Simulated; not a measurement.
# BN: interstitial Li

What does interstitial Li do to the electrons of BN (F-43m host)? The defect is relaxed in a supercell and its densities are compared with the perfect crystal's.

Computed with an electronic-structure code (DFT PBE, scalar-relativistic, plane waves, PAW, unless a step's input says otherwise).

### 1 The starting structure

It takes space group F-43m (No. 216, cubic). Conventional cell: a = 3.626 Å, b = 3.626 Å, c = 3.626 Å, α = 90.00°, β = 90.00°, γ = 90.00°. B (site symmetry -43m) has 4 N at 1.57 Å in its first shell of neighbours. Around N (site symmetry -43m) lie 4 B at 1.57 Å.

Coordinates:

```xyz
54
Lattice="0.0000 5.4390 5.4390 5.4390 0.0000 5.4390 5.4390 5.4390 0.0000" Properties=species:S:1:pos:R:3 pbc="T T T"
B     0.0000    0.0000    0.0000
B     1.8130    1.8130    0.0000
B     3.6260    3.6260    0.0000
B     1.8130    0.0000    1.8130
B     3.6260    1.8130    1.8130
B     5.4390    3.6260    1.8130
B     3.6260    0.0000    3.6260
B     5.4390    1.8130    3.6260
B     7.2520    3.6260    3.6260
B     0.0000    1.8130    1.8130
B     1.8130    3.6260    1.8130
B     3.6260    5.4390    1.8130
B     1.8130    1.8130    3.6260
B     3.6260    3.6260    3.6260
B     5.4390    5.4390    3.6260
B     3.6260    1.8130    5.4390
B     5.4390    3.6260    5.4390
B     7.2520    5.4390    5.4390
B     0.0000    3.6260    3.6260
B     1.8130    5.4390    3.6260
B     3.6260    7.2520    3.6260
B     1.8130    3.6260    5.4390
B     3.6260    5.4390    5.4390
B     5.4390    7.2520    5.4390
B     3.6260    3.6260    7.2520
B     5.4390    5.4390    7.2520
B     7.2520    7.2520    7.2520
N     2.7195    2.7195    2.7195
N     4.5325    4.5325    2.7195
N     6.3455    6.3455    2.7195
N     4.5325    2.7195    4.5325
N     6.3455    4.5325    4.5325
N     8.1585    6.3455    4.5325
N     6.3455    2.7195    6.3455
N     8.1585    4.5325    6.3455
N     9.9715    6.3455    6.3455
N     2.7195    4.5325    4.5325
N     4.5325    6.3455    4.5325
N     6.3455    8.1585    4.5325
N     4.5325    4.5325    6.3455
N     6.3455    6.3455    6.3455
N     8.1585    8.1585    6.3455
N     6.3455    4.5325    8.1585
N     8.1585    6.3455    8.1585
N     9.9715    8.1585    8.1585
N     2.7195    6.3455    6.3455
N     4.5325    8.1585    6.3455
N     6.3455    9.9715    6.3455
N     4.5325    6.3455    8.1585
N     6.3455    8.1585    8.1585
N     8.1585    9.9715    8.1585
N     6.3455    6.3455    9.9715
N     8.1585    8.1585    9.9715
N     9.9715    9.9715    9.9715
```

The runs take a perfect supercell of 54 atoms; the defect goes to fractional position (0.083, 0.750, 0.083).

### 2 The perfect supercell

input.yaml

```yaml
crystal:
  lattice:
    - [0.0, 5.439003, 5.439003]
    - [5.439003, 0.0, 5.439003]
    - [5.439003, 5.439003, 0.0]
  atoms:
    - { symbol: B, position: [0.0, 0.0, 0.0] }
    - { symbol: B, position: [0.0, 0.0, 0.333333] }
    - { symbol: B, position: [0.0, 0.0, 0.666667] }
    - { symbol: B, position: [0.0, 0.333333, 0.0] }
    - { symbol: B, position: [0.0, 0.333333, 0.333333] }
    - { symbol: B, position: [0.0, 0.333333, 0.666667] }
    - { symbol: B, position: [0.0, 0.666667, 0.0] }
    - { symbol: B, position: [0.0, 0.666667, 0.333333] }
    - { symbol: B, position: [0.0, 0.666667, 0.666667] }
    - { symbol: B, position: [0.333333, 0.0, 0.0] }
    - { symbol: B, position: [0.333333, 0.0, 0.333333] }
    - { symbol: B, position: [0.333333, 0.0, 0.666667] }
    - { symbol: B, position: [0.333333, 0.333333, 0.0] }
    - { symbol: B, position: [0.333333, 0.333333, 0.333333] }
    - { symbol: B, position: [0.333333, 0.333333, 0.666667] }
    - { symbol: B, position: [0.333333, 0.666667, 0.0] }
    - { symbol: B, position: [0.333333, 0.666667, 0.333333] }
    - { symbol: B, position: [0.333333, 0.666667, 0.666667] }
    - { symbol: B, position: [0.666667, 0.0, 0.0] }
    - { symbol: B, position: [0.666667, 0.0, 0.333333] }
    - { symbol: B, position: [0.666667, 0.0, 0.666667] }
    - { symbol: B, position: [0.666667, 0.333333, 0.0] }
    - { symbol: B, position: [0.666667, 0.333333, 0.333333] }
    - { symbol: B, position: [0.666667, 0.333333, 0.666667] }
    - { symbol: B, position: [0.666667, 0.666667, 0.0] }
    - { symbol: B, position: [0.666667, 0.666667, 0.333333] }
    - { symbol: B, position: [0.666667, 0.666667, 0.666667] }
    - { symbol: "N", position: [0.25, 0.25, 0.25] }
    - { symbol: "N", position: [0.25, 0.25, 0.583333] }
    - { symbol: "N", position: [0.25, 0.25, 0.916667] }
    - { symbol: "N", position: [0.25, 0.583333, 0.25] }
    - { symbol: "N", position: [0.25, 0.583333, 0.583333] }
    - { symbol: "N", position: [0.25, 0.583333, 0.916667] }
    - { symbol: "N", position: [0.25, 0.916667, 0.25] }
    - { symbol: "N", position: [0.25, 0.916667, 0.583333] }
    - { symbol: "N", position: [0.25, 0.916667, 0.916667] }
    - { symbol: "N", position: [0.583333, 0.25, 0.25] }
    - { symbol: "N", position: [0.583333, 0.25, 0.583333] }
    - { symbol: "N", position: [0.583333, 0.25, 0.916667] }
    - { symbol: "N", position: [0.583333, 0.583333, 0.25] }
    - { symbol: "N", position: [0.583333, 0.583333, 0.583333] }
    - { symbol: "N", position: [0.583333, 0.583333, 0.916667] }
    - { symbol: "N", position: [0.583333, 0.916667, 0.25] }
    - { symbol: "N", position: [0.583333, 0.916667, 0.583333] }
    - { symbol: "N", position: [0.583333, 0.916667, 0.916667] }
    - { symbol: "N", position: [0.916667, 0.25, 0.25] }
    - { symbol: "N", position: [0.916667, 0.25, 0.583333] }
    - { symbol: "N", position: [0.916667, 0.25, 0.916667] }
    - { symbol: "N", position: [0.916667, 0.583333, 0.25] }
    - { symbol: "N", position: [0.916667, 0.583333, 0.583333] }
    - { symbol: "N", position: [0.916667, 0.583333, 0.916667] }
    - { symbol: "N", position: [0.916667, 0.916667, 0.25] }
    - { symbol: "N", position: [0.916667, 0.916667, 0.583333] }
    - { symbol: "N", position: [0.916667, 0.916667, 0.916667] }
basis:
  ecutwfc: 420
  fft_grid_basis: typed
kpoints:
  mp_grid: { grid: [2, 2, 2] }
hamiltonian:
  xc: pbe
  pseudopotentials: { kind: paw }
scf:
  occupations: { method: gaussian, width: 0.05 }
output:
  forces: true
  stress: false
  eigenvalues: true
  bader: false
  write_density: true
  volumetric_format: npy
```

Command:

```
> dft run input.yaml --threads 4 --pin off --max-ram 10240MiB --backend cpu --events-out ev --progress --plain --runs-dir out
```

The log of the run (excerpt; [...] marks lines left out):

```text
Warning: the atoms were moved onto the symmetric positions of the space group found under crystal.symmetry.tolerance 1.0e-5 (fractional; no operation is sought that the atoms, as they stand in a round, miss by more than twice it, and no atom is moved by as much as it), and the run uses [...]
Warning: RAYON_NUM_THREADS=4 ignored (pool sized by the plan → 4); use --threads N
[...]
Pseudopotentials: kind: paw
Pseudopotential: B, paw, valence charge 3, recommended cutoff 420 eV (normal), B.paw
Pseudopotential: N, paw, valence charge 5, recommended cutoff 420 eV (normal), N.paw
Functional definition: PBE
[...]
Crystal: 54 atoms, lattice volume = 321.801 Å³
Basis set: ecut = 420 eV, 6231 PW (Γ), exchange–correlation on 108×108×108 points (8 copies of the dense FFT grid, shifted against one another)
[...]
k-points: 3 of 8
[...]
SCF iter   1: F=—  HF=-14641.335660 eV  |F-HF|=—  |Δ(HF+E_count)|=         —  Δρ=1.77e-3  dr2=6.35e-3  ethr=1.77e-3  ⟨swp⟩=5.0  Hψ=1925  notcnv=0  defer=96
[...]
SCF iter   6: F=-14641.340486 eV  HF=-14641.340486 eV  |F-HF|=5.71e-10  |Δ(HF+E_count)|=   2.93e-8  Δρ=4.07e-7  dr2=2.21e-10  ethr=1.06e-11  ⟨swp⟩=1.0  Hψ=1054  notcnv=0
[...]
SCF converged after 6 iterations
Free energy (F): -14641.340486 eV
[...]
E sigma→0 (E₀):  -14641.340486 eV
Fermi energy:    13.266241 eV
[...]
--- Forces (eV/Å), atoms counted from 1 ---
  atom   1  B     -0.00000000     0.00000000    -0.00000000
  atom   2  B     -0.00000000     0.00000000    -0.00000000
  atom   3  B     -0.00000000     0.00000000    -0.00000000
  atom   4  B     -0.00000000     0.00000000    -0.00000000
  atom   5  B     -0.00000000     0.00000000    -0.00000000
  atom   6  B     -0.00000000     0.00000000    -0.00000000
  atom   7  B     -0.00000000     0.00000000     0.00000000
  atom   8  B     -0.00000000     0.00000000     0.00000000
[...]
--- Band table (eV) ---
[...]
```

Wall time 0.9 s (4 threads of AMD EPYC 9R45 (Zen 5), shared host); peak memory 1.1 GiB.

### 3 Relaxing the defect cell

Atoms within 3.2 Å of the site are nudged at random by about 0.03 Å, and the nearest get small starting moments, so that symmetry and spin can break.

input.yaml

```yaml
crystal:
  lattice:
    - [0.0, 5.439003, 5.439003]
    - [5.439003, 0.0, 5.439003]
    - [5.439003, 5.439003, 0.0]
  atoms:
    - { symbol: B, position: [-0.00113522, -0.0012071949, 0.0061129895], spin: 0.5 }
    - { symbol: B, position: [-0.0012850388, 0.0033476151, 0.3354944891] }
    - { symbol: B, position: [-8.96717e-05, 6.98617e-05, 0.6718781329] }
    - { symbol: B, position: [0.0, 0.333333, 0.0] }
    - { symbol: B, position: [0.0074763263, 0.327560086, 0.3279908945] }
    - { symbol: B, position: [0.0, 0.333333, 0.666667] }
    - { symbol: B, position: [0.001017848, 0.6638801746, -0.0047299356], spin: 0.5 }
    - { symbol: B, position: [0.0057477644, 0.6695826575, 0.3242980364], spin: 0.5 }
    - { symbol: B, position: [0.0, 0.666667, 0.666667] }
    - { symbol: B, position: [0.331658703, 0.0010045041, -0.0066007044] }
    - { symbol: B, position: [0.333333, 0.0, 0.333333] }
    - { symbol: B, position: [0.326963114, -0.0009378761, 0.670416458] }
    - { symbol: B, position: [0.3382756059, 0.3285102323, -0.0015276414] }
    - { symbol: B, position: [0.3353079211, 0.3361461663, 0.3320563737] }
    - { symbol: B, position: [0.333333, 0.333333, 0.666667] }
    - { symbol: B, position: [0.3282938415, 0.669527603, -0.0027004849], spin: 0.5 }
    - { symbol: B, position: [0.3335502287, 0.6647481671, 0.3270750315] }
    - { symbol: B, position: [0.3344849058, 0.6648616768, 0.6698837234] }
    - { symbol: B, position: [0.6630939893, -0.0062277518, 0.005886359] }
    - { symbol: B, position: [0.6681494795, -0.0012948229, 0.3365359385] }
    - { symbol: B, position: [0.666667, 0.0, 0.666667] }
    - { symbol: B, position: [0.666667, 0.333333, 0.0] }
    - { symbol: B, position: [0.666667, 0.333333, 0.333333] }
    - { symbol: B, position: [0.666667, 0.333333, 0.666667] }
    - { symbol: B, position: [0.666667, 0.666667, 0.0] }
    - { symbol: B, position: [0.6723990446, 0.663763942, 0.3300847787] }
    - { symbol: B, position: [0.666667, 0.666667, 0.666667] }
    - { symbol: "N", position: [0.2440823525, 0.2589777436, 0.2506381945] }
    - { symbol: "N", position: [0.25, 0.25, 0.583333] }
    - { symbol: "N", position: [0.25, 0.25, 0.916667] }
    - { symbol: "N", position: [0.256335937, 0.5792829266, 0.2553286743] }
    - { symbol: "N", position: [0.25, 0.583333, 0.583333] }
    - { symbol: "N", position: [0.2484620822, 0.5822962256, 0.9204853646] }
    - { symbol: "N", position: [0.2471671441, 0.9175219366, 0.256389744] }
    - { symbol: "N", position: [0.2613203148, 0.9095904407, 0.5752954251] }
    - { symbol: "N", position: [0.2475306393, 0.9165588104, 0.9095032586] }
    - { symbol: "N", position: [0.583333, 0.25, 0.25] }
    - { symbol: "N", position: [0.583333, 0.25, 0.583333] }
    - { symbol: "N", position: [0.583333, 0.25, 0.916667] }
    - { symbol: "N", position: [0.583333, 0.583333, 0.25] }
    - { symbol: "N", position: [0.583333, 0.583333, 0.583333] }
    - { symbol: "N", position: [0.583333, 0.583333, 0.916667] }
    - { symbol: "N", position: [0.5810217823, 0.9165963425, 0.2536363362] }
    - { symbol: "N", position: [0.583333, 0.916667, 0.583333] }
    - { symbol: "N", position: [0.583333, 0.916667, 0.916667] }
    - { symbol: "N", position: [0.916667, 0.25, 0.25] }
    - { symbol: "N", position: [0.916667, 0.25, 0.583333] }
    - { symbol: "N", position: [0.916667, 0.25, 0.916667] }
    - { symbol: "N", position: [0.9166946946, 0.5836875829, 0.2414801312] }
    - { symbol: "N", position: [0.916667, 0.583333, 0.583333] }
    - { symbol: "N", position: [0.9243281712, 0.5897122179, 0.9077793258] }
    - { symbol: "N", position: [0.9168489067, 0.9167717227, 0.2558896195] }
    - { symbol: "N", position: [0.916667, 0.916667, 0.583333] }
    - { symbol: "N", position: [0.9160271627, 0.9162742633, 0.9161864025] }
    - { symbol: Li, position: [0.081294041, 0.7585656785, 0.0737152775], spin: 0.5 }
magnetization:
  spin_polarized: true
basis:
  ecutwfc: 420
  fft_grid_basis: typed
kpoints:
  mp_grid: { grid: [2, 2, 2] }
hamiltonian:
  xc: pbe
  pseudopotentials: { kind: paw }
scf:
  occupations: { method: gaussian, width: 0.05 }
output:
  forces: true
  stress: false
  eigenvalues: false
  bader: false
  write_density: false
  volumetric_format: npy
  populations: true
relax:
  adjacent_minimum: "off"
  max_steps: 30
  f_tol: 0.05
```

Command:

```
> dft run input.yaml --threads 4 --pin off --max-ram 10240MiB --backend cpu --events-out ev --progress --plain --runs-dir out
```

The log of the run:

```text
settings of this run that can trade accuracy for cost: output.eigenvalues: false. Do not mix this run's numbers with those of runs without the same settings; the input reference describes each key
Warning: RAYON_NUM_THREADS=4 ignored (pool sized by the plan → 4); use --threads N
Engine: dft, x86_64-unknown-linux-gnu
[... 3 set-up lines as earlier in the session ...]
Pseudopotential: Li, paw, valence charge 3, recommended cutoff 420 eV (normal), Li.paw
[... 1 set-up line as earlier in the session ...]
  parameter kappa = 0.804
  parameter beta = 0.06672455060314922
  exchange = pbe_x(kappa = kappa, mu = beta*pi^2/3)
  correlation = pbe_c(beta = beta)
Crystal: 55 atoms, lattice volume = 321.801 Å³
Basis set: ecut = 420 eV, 6231 PW (Γ), exchange–correlation on 108×108×108 points (8 copies of the dense FFT grid, shifted against one another)
Bands: 166, of which v1, the nominal top of the filled ones, is band 110 counted from 1 (109 counted from 0)
Symmetry: 1 space group operations
Space group: P1 (ITA 1), of the structure as read, at distance tolerance 6.9e-5 Å
Magnetic group: BNS 1.1 (UNI 1), of the structure as read, at distance tolerance 6.9e-5 Å
k-points: 8
Non-local potential: B, projectors of the file, l = 0: 2, l = 1: 2, l = 2: 1
Non-local potential: N, projectors of the file, l = 0: 2, l = 1: 2, l = 2: 1
Non-local potential: Li, projectors of the file, l = 0: 3, l = 1: 2, l = 2: 1
PAW form: soft (Blöchl's): semilocal exchange-correlation on the pseudo side does not see the compensation charge
PAW one-centre angular grid: B, 110 points (default); XC on 64 Gauss nodes
PAW one-centre angular grid: N, 110 points (default); XC on 64 Gauss nodes
PAW one-centre angular grid: Li, 110 points (default); XC on 64 Gauss nodes
Initial density: superposition of atomic densities (chi_scale 0.1, normalization cell, long waves kept (reshape's long-wave potential 0.12 eV rms))
Starting moments: Σ|m| = 2.5 μB on 5 of 55 sites
Initial wavefunctions: pseudopotential atomic-orbital guess
Functional: x = pbe(κ = 0.804, μ = 0.2195149727645171), c = pbe(β = 0.06672455060314922)
SCF iter   1: F=—  HF=-14854.343677 eV  |F-HF|=—  |Δ(HF+E_count)|=         —  Δρ=7.39e-2 (↑7.07e-2 ↓7.39e-2)  dr2=5.70e1  dr2_m=6.56e-1  M=0.214 μB ∫|m|=0.528 μB  β_m=0.30  ethr=3.10e-3  ⟨swp⟩=5.9  Hψ=10929  notcnv=0  defer=545
preconditioner: auto → Kerker (q_TF=auto, 2.559 Å⁻¹)  [metal: Δε(μ)=0.039 eV  Ē_g=18.014 eV  σ=0.050 eV  W_gap=0.39  n_scr=88 (ndim 8)  ℏωp=30.5 eV  f_vac=0.000  D(μ)=3.85/eV (n_scr^D=14)]
spin=Collinear: Kerker preconditioning applied to the charge; magnetization (m = ρ↑ − ρ↓) channel mixes plain (no charge-response kernel on spin).
SCF iter   2: F=—  HF=-14843.730219 eV  |F-HF|=—  |Δ(HF+E_count)|=    1.06e1  Δρ=5.04e-2 (↑4.77e-2 ↓5.04e-2)  dr2=2.66e1  dr2_m=3.40e-1  M=0.103 μB ∫|m|=0.406 μB  β_m=0.30  ethr=3.10e-3  ⟨swp⟩=2.0  Hψ=4490  notcnv=0  defer=788
SCF iter   3: F=—  HF=-14836.333599 eV  |F-HF|=—  |Δ(HF+E_count)|=    7.40e0  Δρ=2.25e-2 (↑2.02e-2 ↓2.25e-2)  dr2=4.38e0  dr2_m=1.74e-1  M=0.057 μB ∫|m|=0.322 μB  β_m=0.30  ethr=3.10e-3  ⟨swp⟩=3.1  Hψ=3837  notcnv=0  defer=788
SCF iter   4: F=—  HF=-14835.534008 eV  |F-HF|=—  |Δ(HF+E_count)|=   8.00e-1  Δρ=7.63e-3 (↑7.13e-3 ↓7.63e-3)  dr2=2.19e-1  dr2_m=8.98e-2  M=0.042 μB ∫|m|=0.250 μB  β_m=0.30  ethr=2.00e-3  ⟨swp⟩=3.3  Hψ=4828  notcnv=0  defer=784
SCF iter   5: F=—  HF=-14835.582196 eV  |F-HF|=—  |Δ(HF+E_count)|=   4.82e-2  Δρ=5.55e-3 (↑5.18e-3 ↓5.55e-3)  dr2=1.41e-1  dr2_m=4.64e-2  M=0.029 μB ∫|m|=0.196 μB  β_m=0.30  ethr=1.00e-4  ⟨swp⟩=1.8  Hψ=1938  notcnv=0  defer=784
SCF iter   6: F=—  HF=-14835.609760 eV  |F-HF|=—  |Δ(HF+E_count)|=   2.76e-2  Δρ=3.17e-3 (↑2.84e-3 ↓3.17e-3)  dr2=1.66e-2  dr2_m=2.41e-2  M=0.022 μB ∫|m|=0.155 μB  β_m=0.30  ethr=6.44e-5  ⟨swp⟩=2.2  Hψ=3750  notcnv=0  defer=784
[... 130 lines left out ...]
    - { symbol: N, position: [0.25032039531996764, 0.24997449872877678, 0.24949560287302408] }
    - { symbol: N, position: [0.2503695322523874, 0.24993711631619825, 0.5828309608157978] }
    - { symbol: N, position: [0.250381915420719, 0.2499606302910467, 0.9160683808580494] }
    - { symbol: N, position: [0.25202736073973003, 0.5815268045407065, 0.2512453620338207] }
    - { symbol: N, position: [0.2503716071431887, 0.5831921360058168, 0.582842322736631] }
    - { symbol: N, position: [0.25208695488842675, 0.5815193370707874, 0.9144048202397759] }
    - { symbol: N, position: [0.25029079785783936, 0.9165373167132446, 0.24949344151909025] }
    - { symbol: N, position: [0.2502794979680124, 0.9165488055764149, 0.5829324807891346] }
    - { symbol: N, position: [0.25216122808666774, 0.9183871249915873, 0.9143271884864973] }
    - { symbol: N, position: [0.5836483815658001, 0.24996217005112686, 0.24951277705812924] }
    - { symbol: N, position: [0.5836899418627758, 0.24992612258228042, 0.5828067480379095] }
    - { symbol: N, position: [0.5836592705626142, 0.24992538231216277, 0.9161600832199401] }
    - { symbol: N, position: [0.5836539099386443, 0.583157240778084, 0.24954982465521003] }
    - { symbol: N, position: [0.5836341438378174, 0.5831681921795095, 0.5828620452621915] }
    - { symbol: N, position: [0.5888931855966627, 0.5816595048103813, 0.9142954113822815] }
    - { symbol: N, position: [0.5837169086505929, 0.916589040502032, 0.24947622671558278] }
    - { symbol: N, position: [0.5836814630491298, 0.9166512963942886, 0.5828256600438789] }
    - { symbol: N, position: [0.583690711119614, 0.9166270896247802, 0.9161050529007229] }
    - { symbol: N, position: [0.9169271258169925, 0.2499061396408605, 0.2495654722811641] }
    - { symbol: N, position: [0.9169267983245214, 0.24987973767022142, 0.5828750008412459] }
    - { symbol: N, position: [0.9153719846983829, 0.2551862347256276, 0.9143813351508415] }
    - { symbol: N, position: [0.9152043457573744, 0.5814260272341927, 0.25125601701001576] }
    - { symbol: N, position: [0.9152057120864312, 0.5815365738400713, 0.5879581322567072] }
    - { symbol: N, position: [0.9152596707842626, 0.5813995260744405, 0.914519863198039] }
    - { symbol: N, position: [0.9152882069901696, 0.9183786061566415, 0.2511743639722829] }
    - { symbol: N, position: [0.9169488593082028, 0.9166338485823068, 0.582833796017407] }
    - { symbol: N, position: [0.9152218107195891, 0.91830268824671, 0.9145401294055542] }
    - { symbol: Li, position: [0.0836848664364856, 0.7499884572501239, 0.08269320760288817] }
--- Löwdin populations: 55 sites ---
  site symbol       q [e]    m [muB]
     0      B      2.7923     0.0000
     1      B      2.6965     0.0000
     2      B      2.6963     0.0000
     3      B      2.6912     0.0000
     4      B      2.6966     0.0000
     5      B      2.6905     0.0000
     6      B      2.7924     0.0000
     7      B      2.7925     0.0000
     8      B      2.6895     0.0000
     9      B      2.6964     0.0000
    10      B      2.6905     0.0000
    11      B      2.6966     0.0000
    12      B      2.6963     0.0000
    13      B      2.6964     0.0000
    14      B      2.6981     0.0000
    15      B      2.7924     0.0000
    16      B      2.6963     0.0000
    17      B      2.6965     0.0000
    18      B      2.6964     0.0000
    19      B      2.6963     0.0000
    20      B      2.6981     0.0000
    21      B      2.6895     0.0000
    22      B      2.6982     0.0000
    23      B      2.6981     0.0000
    24      B      2.6904     0.0000
    25      B      2.6964     0.0000
    26      B      2.6912     0.0000
    27      N      5.2825    -0.0000
    28      N      5.2858    -0.0000
    29      N      5.2857    -0.0000
    30      N      5.3291    -0.0000
    31      N      5.2848    -0.0000
    32      N      5.3269    -0.0000
    33      N      5.2826    -0.0000
    34      N      5.2826    -0.0000
    35      N      5.3239    -0.0000
    36      N      5.2846    -0.0000
    37      N      5.2811    -0.0000
    38      N      5.2848    -0.0000
    39      N      5.2853    -0.0000
    40      N      5.2863    -0.0000
    41      N      5.2691    -0.0000
    42      N      5.2825    -0.0000
    43      N      5.2862    -0.0000
    44      N      5.2858    -0.0000
    45      N      5.2867    -0.0000
    46      N      5.2852    -0.0000
    47      N      5.2693    -0.0000
    48      N      5.3240    -0.0000
    49      N      5.2694    -0.0000
    50      N      5.2692    -0.0000
    51      N      5.3268    -0.0000
    52      N      5.2845    -0.0000
    53      N      5.3294    -0.0000
    54     Li      2.1093     0.0000
  spilling = 0.003948 (of n_electrons = 219.000000)
settings of this run that can trade accuracy for cost: output.eigenvalues: false. Do not mix this run's numbers with those of runs without the same settings; the input reference describes each key
```

Run time: 20 s. Hardware: 4 threads of AMD EPYC 9R45 (Zen 5), shared host; peak memory 1.9 GiB.

```tsv
step	energy from step 1 (eV)	largest force component (eV/Å)
1	0.000	5.291
2	-2.487	2.605
3	-3.252	0.255
4	-3.259	0.032
5	-3.259	0.032
```

[end of part 1 of 3]
